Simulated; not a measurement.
# BiAsSe: what a guessed cell relaxes into, part 3 of 3

Where does this trial cell of BiAsSe go when cell and atoms are let free?

DFT PBE, scalar-relativistic, plane waves, PAW.

## (5) Relaxing again on a mesh for the new cell

Input file input.yaml:

```yaml
crystal:
  lattice:
    - [4.7999239803, 0.0, 0.0]
    - [-2.3999619901, 4.1568561032, 0.0]
    - [0.0, 0.0, 7.3601657152]
  atoms:
    - { symbol: Bi, position: [0.0, 0.0, 0.5] }
    - { symbol: Bi, position: [0.0, 0.0, 0.0] }
    - { symbol: As, position: [0.6666666667, 0.3333333333, 0.25] }
    - { symbol: As, position: [0.3333333333, 0.6666666667, 0.75] }
    - { symbol: Se, position: [0.3333333333, 0.6666666667, 0.25] }
    - { symbol: Se, position: [0.6666666667, 0.3333333333, 0.75] }
basis:
  ecutwfc: 420
kpoints:
  mp_grid: { grid: [12, 12, 6] }
hamiltonian:
  xc: pbe
scf:
  occupations: { method: gaussian, width: 0.1 }
output:
  forces: true
  stress: true
  eigenvalues: true
  write_density: true
  write_potential: true
  elf: true
  volumetric_format: npy
relax:
  adjacent_minimum: "off"
  f_tol: 0.01
  max_steps: 80
  cell: { stress_tol: 0.05 }
```

Started as:

```bash
> dft run input.yaml --threads 1 --pin off --max-ram 2560MiB --backend cpu --events-out ev --progress --plain --runs-dir out
```

The log of the run:

```text
Warning: RAYON_NUM_THREADS=1 ignored (pool sized by the plan → 1); use --threads N
Engine: dft, x86_64-unknown-linux-gnu
Pseudopotentials: kind: paw
Pseudopotential: Bi, paw, valence charge 15, recommended cutoff 420 eV (normal), Bi.paw
Pseudopotential: As, paw, valence charge 15, recommended cutoff 420 eV (normal), As.paw
Pseudopotential: Se, paw, valence charge 16, recommended cutoff 420 eV (normal), Se.paw
Functional definition: PBE
  parameter kappa = 0.804
  parameter beta = 0.06672455060314922
  exchange = pbe_x(kappa = kappa, mu = beta*pi^2/3)
  correlation = pbe_c(beta = beta)
Crystal: 6 atoms, lattice volume = 146.854 Å³
Basis set: ecut = 420 eV, 2845 PW (Γ), exchange–correlation on 72×72×100 points (8 copies of the dense FFT grid, shifted against one another)
Bands: 56, of which v1, the nominal top of the filled ones, is band 46 counted from 1 (45 counted from 0)
Symmetry: 24 space group operations
Space group: P63/mmc (ITA 194), of the structure as read, at distance tolerance 5.3e-5 Å
k-points: 76 of 864
Non-local potential: Bi, projectors of the file, l = 0: 2, l = 1: 2, l = 2: 2, l = 3: 2
Non-local potential: As, projectors of the file, l = 0: 2, l = 1: 2, l = 2: 3, l = 3: 1
Non-local potential: Se, projectors of the file, l = 0: 2, l = 1: 2, l = 2: 3, l = 3: 1
PAW form: soft (Blöchl's): semilocal exchange-correlation on the pseudo side does not see the compensation charge
PAW one-centre angular grid: Bi, 590 points (default); XC on 64 Gauss nodes
PAW one-centre angular grid: As, 590 points (default); XC on 64 Gauss nodes
PAW one-centre angular grid: Se, 590 points (default); XC on 64 Gauss nodes
Initial density: superposition of atomic densities (neutral atoms: chi_scale 0, normalization atom), corrected by the library's trained network
Initial wavefunctions: pseudopotential atomic-orbital guess
Functional: x = pbe(κ = 0.804, μ = 0.2195149727645171), c = pbe(β = 0.06672455060314922)
SCF iter   1: F=—  HF=-45441.659028 eV  |F-HF|=—  |Δ(HF+E_count)|=         —  Δρ=2.57e-3  dr2=1.68e-2  ethr=1.77e-3  ⟨swp⟩=7.9  Hψ=16335  notcnv=0  defer=4
preconditioner: auto → Kerker (q_TF=auto, 2.524 Å⁻¹)  [metal: Δε(μ)=0.009 eV  Ē_g=9.015 eV  σ=0.100 eV  W_gap=0.05  n_scr=34 (ndim 8)  ℏωp=17.3 eV  f_vac=0.000  D(μ)=5.36/eV (n_scr^D=36)]
SCF iter   2: F=—  HF=-45441.655307 eV  |F-HF|=—  |Δ(HF+E_count)|=   3.72e-3  Δρ=1.33e-3  dr2=3.44e-3  ethr=1.82e-5  ⟨swp⟩=1.6  Hψ=5202  notcnv=0  defer=11
SCF iter   3: F=—  HF=-45441.655652 eV  |F-HF|=—  |Δ(HF+E_count)|=   3.45e-4  Δρ=3.47e-4  dr2=1.87e-4  ethr=3.74e-6  ⟨swp⟩=2.0  Hψ=4710  notcnv=0  defer=11
SCF iter   4: F=—  HF=-45441.655744 eV  |F-HF|=—  |Δ(HF+E_count)|=   9.25e-5  Δρ=1.23e-4  dr2=1.64e-5  ethr=2.04e-7  ⟨swp⟩=2.0  Hψ=5181  notcnv=0  defer=11
SCF iter   5: F=—  HF=-45441.655770 eV  |F-HF|=—  |Δ(HF+E_count)|=   2.56e-5  Δρ=3.60e-5  dr2=3.00e-6  ethr=1.78e-8  ⟨swp⟩=2.0  Hψ=7621  notcnv=0  defer=11
SCF iter   6: F=—  HF=-45441.655769 eV  |F-HF|=—  |Δ(HF+E_count)|=   4.06e-7  Δρ=1.70e-5  dr2=5.50e-7  ethr=3.26e-9  ⟨swp⟩=2.0  Hψ=7618  notcnv=0  defer=11
SCF iter   7: F=-45441.655769 eV  HF=-45441.655769 eV  |F-HF|=2.70e-8  |Δ(HF+E_count)|=   1.16e-7  Δρ=4.14e-6  dr2=4.45e-8  ethr=1.09e-10  ⟨swp⟩=11.8  Hψ=33562  notcnv=0
SCF 1 converged in 7 iterations: F = -45441.655769 eV  dr2 = 4.45e-8
relax step   1: F+E_penalty+E_count = -45441.65576944 eV  Δ(F+E_penalty+E_count) = +0.000e0 eV  max|allowed force component| = 1.735e-17 eV/Å  Δτ_max = 0.0000 Å  P = -0.031 GPa  Ω = 146.854 Å³  (7 SCF iters, dr2 threshold 1.00e-7 eV, accepted)
Crystal: 6 atoms, lattice volume = 146.827 Å³
Initial density: handed on by an earlier stage of this run
Initial wavefunctions: those handed on with the density
iter 1 solved again at ethr=2.42e-8 eV; its pass at ethr=3.10e-3 eV (dr2=2.23e-5 eV) is discarded
SCF iter   1: F=—  HF=-45441.655892 eV  |F-HF|=—  |Δ(HF+E_count)|=         —  Δρ=9.15e-5  dr2=1.46e-5  ethr=2.42e-8  ⟨swp⟩=3.0  Hψ=19915  notcnv=0
preconditioner: auto → Kerker (q_TF=auto, 2.524 Å⁻¹)  [metal: Δε(μ)=0.014 eV  Ē_g=9.022 eV  σ=0.100 eV  W_gap=0.08  n_scr=34 (ndim 8)  ℏωp=17.3 eV  f_vac=0.000  D(μ)=5.45/eV (n_scr^D=36)]
SCF iter   2: F=—  HF=-45441.655912 eV  |F-HF|=—  |Δ(HF+E_count)|=   1.91e-5  Δρ=5.13e-5  dr2=4.40e-6  ethr=1.58e-8  ⟨swp⟩=1.0  Hψ=4256  notcnv=0
SCF iter   3: F=—  HF=-45441.655908 eV  |F-HF|=—  |Δ(HF+E_count)|=   3.61e-6  Δρ=1.02e-5  dr2=2.18e-7  ethr=4.79e-9  ⟨swp⟩=2.0  Hψ=6839  notcnv=0
SCF iter   4: F=—  HF=-45441.655908 eV  |F-HF|=—  |Δ(HF+E_count)|=   8.76e-8  Δρ=5.52e-6  dr2=4.92e-8  ethr=2.37e-10  ⟨swp⟩=2.0  Hψ=7015  notcnv=0
SCF iter   5: F=-45441.655908 eV  HF=-45441.655908 eV  |F-HF|=3.35e-10  |Δ(HF+E_count)|=   3.58e-9  Δρ=1.11e-6  dr2=2.13e-9  ethr=1.56e-11  ⟨swp⟩=8.1  Hψ=24752  notcnv=0
SCF 2 converged in 5 iterations: F = -45441.655908 eV  dr2 = 2.13e-9
relax step   2: F+E_penalty+E_count = -45441.65590782 eV  Δ(F+E_penalty+E_count) = -1.384e-4 eV  max|allowed force component| = 3.238e-17 eV/Å  Δτ_max = 0.0000 Å  P = +0.011 GPa  Ω = 146.827 Å³  energy of the carried Pulay correction = +5.357e-6 eV  (5 SCF iters, dr2 threshold 1.44e-8 eV, accepted)
Crystal: 6 atoms, lattice volume = 146.970 Å³
iter 1 solved again at ethr=3.82e-8 eV; its pass at ethr=3.10e-3 eV (dr2=3.52e-5 eV) is discarded
SCF iter   1: F=—  HF=-45441.655917 eV  |F-HF|=—  |Δ(HF+E_count)|=         —  Δρ=1.07e-4  dr2=2.26e-5  ethr=3.82e-8  ⟨swp⟩=3.0  Hψ=19908  notcnv=0
preconditioner: auto → Kerker (q_TF=auto, 2.523 Å⁻¹)  [metal: Δε(μ)=0.008 eV  Ē_g=9.023 eV  σ=0.100 eV  W_gap=0.04  n_scr=34 (ndim 8)  ℏωp=17.3 eV  f_vac=0.000  D(μ)=5.42/eV (n_scr^D=36)]
SCF iter   2: F=—  HF=-45441.655932 eV  |F-HF|=—  |Δ(HF+E_count)|=   1.50e-5  Δρ=5.62e-5  dr2=5.66e-6  ethr=2.46e-8  ⟨swp⟩=1.0  Hψ=4256  notcnv=0
SCF iter   3: F=—  HF=-45441.655929 eV  |F-HF|=—  |Δ(HF+E_count)|=   3.15e-6  Δρ=1.31e-5  dr2=3.81e-7  ethr=6.16e-9  ⟨swp⟩=2.0  Hψ=7309  notcnv=0
SCF iter   4: F=—  HF=-45441.655929 eV  |F-HF|=—  |Δ(HF+E_count)|=   1.12e-7  Δρ=6.21e-6  dr2=6.24e-8  ethr=4.14e-10  ⟨swp⟩=2.0  Hψ=7777  notcnv=0
SCF iter   5: F=-45441.655929 eV  HF=-45441.655929 eV  |F-HF|=5.31e-10  |Δ(HF+E_count)|=   3.75e-9  Δρ=1.50e-6  dr2=4.27e-9  ethr=6.87e-12  ⟨swp⟩=6.5  Hψ=25821  notcnv=0
SCF 3 converged in 5 iterations: F = -45441.655929 eV  dr2 = 4.27e-9
relax step   3: F+E_penalty+E_count = -45441.65592876 eV  Δ(F+E_penalty+E_count) = -2.094e-5 eV  max|allowed force component| = 3.103e-17 eV/Å  Δτ_max = 0.0000 Å  P = -0.014 GPa  Ω = 146.970 Å³  energy of the carried Pulay correction = -1.590e-5 eV  (5 SCF iters, dr2 threshold 6.32e-9 eV, accepted)
Initial wavefunctions: pseudopotential atomic-orbital guess (no wavefunctions were taken with the density)
iter 1 solved again at ethr=1.25e-7 eV; its pass at ethr=3.10e-3 eV (dr2=1.15e-4 eV) is discarded
SCF iter   1: F=—  HF=-45441.655782 eV  |F-HF|=—  |Δ(HF+E_count)|=         —  Δρ=1.02e-4  dr2=3.21e-7  ethr=1.25e-7  ⟨swp⟩=3.4  Hψ=27976  notcnv=0
SCF iter   2: F=—  HF=-45441.655910 eV  |F-HF|=—  |Δ(HF+E_count)|=   1.28e-4  Δρ=5.17e-5  dr2=8.35e-8  ethr=3.49e-10  ⟨swp⟩=2.1  Hψ=7427  notcnv=0
SCF iter   3: F=—  HF=-45441.655944 eV  |F-HF|=—  |Δ(HF+E_count)|=   3.42e-5  Δρ=5.84e-7  dr2=6.74e-10  ethr=9.08e-11  ⟨swp⟩=2.0  Hψ=4658  notcnv=0
SCF iter   4: F=—  HF=-45441.655944 eV  |F-HF|=—  |Δ(HF+E_count)|=  1.82e-10  Δρ=3.23e-7  dr2=2.41e-10  ethr=1.00e-12  ⟨swp⟩=9.1  Hψ=26804  notcnv=0
SCF iter   5: F=-45441.655944 eV  HF=-45441.655944 eV  |F-HF|=1.46e-11  |Δ(HF+E_count)|=  5.09e-11  Δρ=1.33e-7  dr2=5.07e-11  ethr=1.00e-12  ⟨swp⟩=5.0  Hψ=20620  notcnv=0
SCF 4 converged in 5 iterations: F = -45441.655944 eV  dr2 = 5.07e-11
relax step   4: F+E_penalty+E_count = -45441.65594418 eV  Δ(F+E_penalty+E_count) = -1.541e-5 eV  max|allowed force component| = 4.183e-17 eV/Å  Δτ_max = 0.0000 Å  P = -0.014 GPa  Ω = 146.970 Å³  stress off target by 1.44e-2 GPa  SCF on the basis re-selected at this cell (its energy is not comparable with the rows above)  (5 SCF iters)
basis re-selected at this cell: Δ(F+E_penalty+E_count) = -1.541e-5 eV, ΔP = +0.000 GPa vs the last step (what re-selecting the basis moved, of the pressure what is left beyond the Pulay correction that the steps carried, after the strain that the cell walked since its last selection, with what the two solves' SCF thresholds leave and, on support functions, any second-order correction that the steps lacked; it is no measure of the basis error at this ecutwfc). This SCF's stress stands 1.44e-2 GPa from its target on what of the cell is left free (relax.cell.stress_tol is 5.00e-2 GPa) and its largest allowed force component is 4.18e-17 eV/Å (relax.f_tol is 1.00e-2 eV/Å): within both
SCF converged after 5 iterations
Free energy (F): -45441.655944 eV
Harris-Foulkes:  -45441.655944 eV  (|F-HF|=1.46e-11)
Internal energy: -45441.628858 eV  (E = F + TS)
E sigma→0 (E₀):  -45441.642401 eV
Entropy (-TS):   -0.027087 eV (-4.514 meV/atom)
Fermi energy:    11.108312 eV
--- Per-component energies (eV) ---
  E_band       = -1321.409279
  E_kinetic    = 1040.240578
  E_local      = -10551.315621  (includes V_loc(G=0)·N_el)
  E_nonlocal   = -1409.858621
  E_hartree    = 4955.132938
  E_xc         = -668.350746
  E_vxc        = -641.613859  (∫ρ·V_xc dr)
  E_paw        = -28817.786341  (= ΣΔE_a)
  E_vpaw       = 330.874437  (= ΣTr[D̂ρ^β])
  E_aug_tail   = -0.002054  (compensation charges beyond the density's cutoff)
  E_ewald      = -9989.688991
  E_smearing   = -0.027087  (= −TS)
  E_closure    = -0.000000  (closes the sum)
  Σ components = -45441.655944   (vs F -45441.655944, Δ=0.00e0)
--- Forces (eV/Å), atoms counted from 1 ---
  atom   1  Bi    -0.00000000     0.00000000     0.00000000
  atom   2  Bi    -0.00000000     0.00000000     0.00000000
  atom   3  As    -0.00000000    -0.00000000    -0.00000000
  atom   4  As     0.00000000     0.00000000     0.00000000
  atom   5  Se     0.00000000     0.00000000     0.00000000
  atom   6  Se    -0.00000000     0.00000000    -0.00000000
  max |Σ_I F_I| component: 4.63e-18 eV/Å
--- Stress (GPa, compression-positive) ---
       -0.013383       0.000000       0.000000
        0.000000      -0.013383       0.000000
        0.000000       0.000000      -0.014409
  P = ⅓ Tr σ = -0.0137 GPa (-0.137 kbar)
--- Band table (eV; the first three rows and the last of 76) ---
  k-point 0: bands = ["-37.2346", "-37.2346", "-37.2346", "-37.2346", "-37.1498", "-37.1498", "-37.1498", "-37.1498", "-37.1220", "-37.1220", "-24.9040", "-24.9040", "-24.9039", "-24.9039", "-24.8175", "-24.8175", "-24.8173", "-24.8173", "-24.7892", "-24.7892", "-12.0997", "-12.0726", "-12.0726", "-12.0651", "-12.0651", "-12.0612", "-12.0612", "-12.0449", "-12.0449", "-12.0160", "-3.8244", "-2.8526", "0.1990", "0.9471", "1.8253", "2.7271", "6.8165", "6.8165", "7.1831", "7.1831", "8.1399", "8.3630", "8.3630", "8.4401", "9.5186", "10.3704", "10.9080", "10.9080", "11.2048", "11.2048", "12.8223", "14.7161", "15.3218", "15.7930", "15.7930", "16.0313"]
  k-point 1: bands = ["-37.2346", "-37.2346", "-37.2346", "-37.2346", "-37.1498", "-37.1498", "-37.1498", "-37.1498", "-37.1220", "-37.1220", "-24.9040", "-24.9040", "-24.9039", "-24.9039", "-24.8175", "-24.8175", "-24.8173", "-24.8173", "-24.7892", "-24.7892", "-12.0941", "-12.0707", "-12.0707", "-12.0648", "-12.0648", "-12.0614", "-12.0614", "-12.0468", "-12.0468", "-12.0216", "-3.7751", "-2.9430", "0.2823", "0.9161", "1.8891", "2.6761", "6.8413", "6.8413", "7.1615", "7.1615", "7.9450", "8.2928", "8.4314", "8.4314", "9.9522", "10.2308", "10.2308", "10.4584", "11.9921", "11.9921", "12.6000", "14.6109", "15.3331", "15.7288", "15.7288", "15.9746"]
  k-point 2: bands = ["-37.2346", "-37.2346", "-37.2346", "-37.2346", "-37.1498", "-37.1498", "-37.1498", "-37.1498", "-37.1220", "-37.1220", "-24.9039", "-24.9039", "-24.9039", "-24.9039", "-24.8174", "-24.8174", "-24.8174", "-24.8174", "-24.7892", "-24.7892", "-12.0788", "-12.0657", "-12.0657", "-12.0641", "-12.0641", "-12.0622", "-12.0622", "-12.0519", "-12.0519", "-12.0370", "-3.6326", "-3.1622", "0.4726", "0.8231", "2.0663", "2.5278", "6.9098", "6.9098", "7.0975", "7.0975", "7.7276", "7.9754", "8.6471", "8.6471", "9.5552", "9.5552", "10.7693", "10.8534", "12.0959", "12.9889", "12.9889", "13.4801", "14.9890", "14.9890", "16.4651", "16.4651"]
  k-point 75: bands = ["-37.2346", "-37.2346", "-37.2346", "-37.2346", "-37.1498", "-37.1498", "-37.1498", "-37.1498", "-37.1220", "-37.1220", "-24.9039", "-24.9039", "-24.9038", "-24.9038", "-24.8174", "-24.8174", "-24.8174", "-24.8174", "-24.7891", "-24.7891", "-12.0625", "-12.0625", "-12.0623", "-12.0623", "-12.0607", "-12.0607", "-12.0602", "-12.0602", "-12.0552", "-12.0552", "-2.2468", "-2.2468", "0.0392", "0.0392", "0.0885", "0.0885", "6.2589", "6.2589", "7.6863", "7.6863", "8.0788", "8.0788", "9.3241", "9.3241", "10.2985", "10.2985", "11.2575", "11.2575", "13.5178", "13.5178", "14.6033", "14.6033", "14.7239", "14.7239", "18.8610", "18.8610"]
--- Relaxed structure (3 steps of the walk, 3 accepted, 1 SCFs on fresh bases) ---
  F+E_penalty+E_count = -45441.65594418 eV   max|allowed force component| = 4.183e-17 eV/Å   (the final SCF, on the basis selected at the relaxed cell)
  cell:  # Å, volume = 146.9696 Å³
    - [4.793686010373629, -2.883003009266837e-11, -7.592788364229689e-33]
    - [-2.3968430051618475, 4.151453862764052, 5.414990516591499e-33]
    - [-1.0254551314156462e-32, 2.776341403832754e-33, 7.385121430227638]
  atoms:
    - { symbol: Bi, position: [-9.610818235111735e-36, -2.284395791238429e-35, 0.5] }
    - { symbol: Bi, position: [-5.431216571339754e-36, -2.284395791235525e-35, -9.312885654153955e-37] }
    - { symbol: As, position: [0.6666666666666666, 0.3333333333333333, 0.25] }
    - { symbol: As, position: [0.33333333333333337, 0.6666666666666666, 0.75] }
    - { symbol: Se, position: [0.33333333333333337, 0.6666666666666666, 0.25] }
    - { symbol: Se, position: [0.6666666666666666, 0.3333333333333333, 0.75] }
```

Run time: 3 min. Hardware: 1 thread of Intel Xeon at 2.70GHz, shared host; peak memory 0.77 GiB.

Step by step:

| step | E - E(step 1) (eV/cell) | largest force component (eV/Å) | pressure (GPa) | volume (Å³) |
| --- | --- | --- | --- | --- |
| 1 | 0.0000 | 0.0000 | -0.03 | 146.85 |
| 2 | -0.0001 | 0.0000 | 0.01 | 146.83 |
| 3 | -0.0002 | 0.0000 | -0.01 | 146.97 |
| 4 | -0.0002 | 0.0000 | -0.01 | 146.97 |

Step 1 is the start. Step 4 repeats the geometry before it on a plane-wave basis chosen anew for that cell, so its energy need not be comparable with the rows above.

|  | before | after | change |
| --- | --- | --- | --- |
| a (Å) | 4.800 | 4.794 | -0.1 % |
| b (Å) | 4.800 | 4.794 | -0.1 % |
| c (Å) | 7.360 | 7.385 | +0.3 % |
| volume (Å³/atom) | 24.48 | 24.49 | +0.1 % |
| shortest distance (Å) | 2.771 | 2.768 | -0.1 % |
| space group (0.01 Å) | P6_3/mmc | P6_3/mmc | same |

Forces and stress were held to the start's 24 operations: a distortion of lower symmetry was not tested.

Density in a lattice plane of the grid's cell (edges 4.79 and 7.39 Å, at 0.333 of the third edge), which holds As and Se.

Ten even steps from ' ' (0.06 e/Å³) to '@' (35.83 e/Å³):
```
                                
                                
                                
                    ----..      
                  ..%%@@::      
                    ::--..      
                                
                                
                                
                                
                                
                                
                                
                    ::--..      
                  ..**##::      
                    ::--..      
                                
                                
                                
                                
```
Columns run along the first of these edges and rows up along the second, over one cell in 16 and 20 even steps from the bottom left corner. Atoms in the plane (fractional): As at (0.67, 0.25), Se at (0.67, 0.75).

ELF in the same plane.

Ten even steps from '0' (0.09) to '9' (0.82):
```
1222210012343100
1122210258998631
1122211589999862
1223213698557974
2233223796115884
1223213698557974
1122211589999962
1122210258998631
1222210012333100
1233210000000000
1122210013443200
1111111257888631
1111111478888752
1223212576335763
2233222574232663
1223212576335763
1111111478888752
1111111257888631
1122210013443200
1233210000000000
```
Columns run along the first of these edges and rows up along the second, over one cell in 16 and 20 even steps from the bottom left corner. Atoms in the plane (fractional): As at (0.67, 0.25), Se at (0.67, 0.75).

Both are smooth fields of the valence electrons: close to the nuclei they are not physical.

The highest ELF values outside the cores: 0.84 beside Se, off the lines to its neighbours, 0.8 Å from Se; 0.74 beside As, off the lines to its neighbours, 0.9 Å from As.

## (6) Changed: dispersion d4, occupations.method methfessel_paxton, occupations.width 0.005

Input file input.yaml:

```yaml
crystal:
  lattice:
    - [4.7936860104, 0.0, 0.0]
    - [-2.3968430052, 4.1514538628, 0.0]
    - [0.0, 0.0, 7.3851214302]
  atoms:
    - { symbol: Bi, position: [0.0, 0.0, 0.5] }
    - { symbol: Bi, position: [0.0, 0.0, 0.0] }
    - { symbol: As, position: [0.6666666667, 0.3333333333, 0.25] }
    - { symbol: As, position: [0.3333333333, 0.6666666667, 0.75] }
    - { symbol: Se, position: [0.3333333333, 0.6666666667, 0.25] }
    - { symbol: Se, position: [0.6666666667, 0.3333333333, 0.75] }
basis:
  ecutwfc: 420
kpoints:
  mp_grid: { grid: [12, 12, 6] }
hamiltonian:
  xc: pbe
  dispersion: d4
scf:
  occupations: { method: methfessel_paxton, width: 0.005 }
output:
  forces: true
  eigenvalues: true
  stress: true
```

Started as:

```bash
> dft run input.yaml --threads 1 --pin off --max-ram 2560MiB --backend cpu --events-out ev --progress --plain --runs-dir out
```

The log of the run, cut to the lines that bear on the results:

```text
Warning: RAYON_NUM_THREADS=1 ignored (pool sized by the plan → 1); use --threads N
[...]
[... 5 set-up lines as earlier in the session ...]
[...]
Crystal: 6 atoms, lattice volume = 146.970 Å³
[...]
  atom   3  As    -0.00000000    -0.00000000     0.00000000
  atom   4  As     0.00000000     0.00000000     0.00000000
  atom   5  Se     0.00000000     0.00000000     0.00000000
  atom   6  Se    -0.00000000    -0.00000000     0.00000000
[...]
--- Stress (GPa, compression-positive) ---
       -3.022947       0.000000       0.000000
       -0.000000      -3.022947       0.000000
        0.000000       0.000000      -2.965217
  P = ⅓ Tr σ = -3.0037 GPa (-30.037 kbar)
--- Band table (eV; the first three rows and the last of 76) ---
[...]
```

Wall time 37 s (1 thread of Intel Xeon at 2.70GHz, shared host); peak memory 0.73 GiB.

```csv
run,ending,energy change,pressure (GPa),gap (eV),force (eV/Å),cycles,time
step 5,converged,0,0.0,0.00,0.00,-,3 min
variant,converged,-483.6 meV/atom (σ→0) (offset of the dispersion model),-3.0,0.00,0.00,7,37 s
```

Changing the dispersion term and smearing moves the energy by -483.6 meV/atom (σ→0 values), and the pressure goes from 0.0 to -3.0 GPa.

## (7) Outcome

This closing draws on all 3 parts. Changes of volume or cell count from the first structure of part 1.

```
                              quantity                                                                       value
symmetry at the end (tolerance 0.05 Å)                                              space group P6_3/mmc (No. 194)
                     conventional cell  a = 4.794 Å, b = 4.794 Å, c = 7.385 Å, α = 90.00°, β = 90.00°, γ = 120.00°
                                volume                                                               24.49 Å³/atom
              energy over the elements                                                               +0.31 eV/atom
                       gap on the mesh                                                                none (metal)
```

The space group P6_3/mmc (No. 194) is kept, and the volume per atom shrinks by 11.8 % from the first guess. With a positive formation energy it can't be a ground state. No finished test with a distortion of lower symmetry is shown, so the end may be a saddle point. The runs treat Bi without spin-orbit coupling.
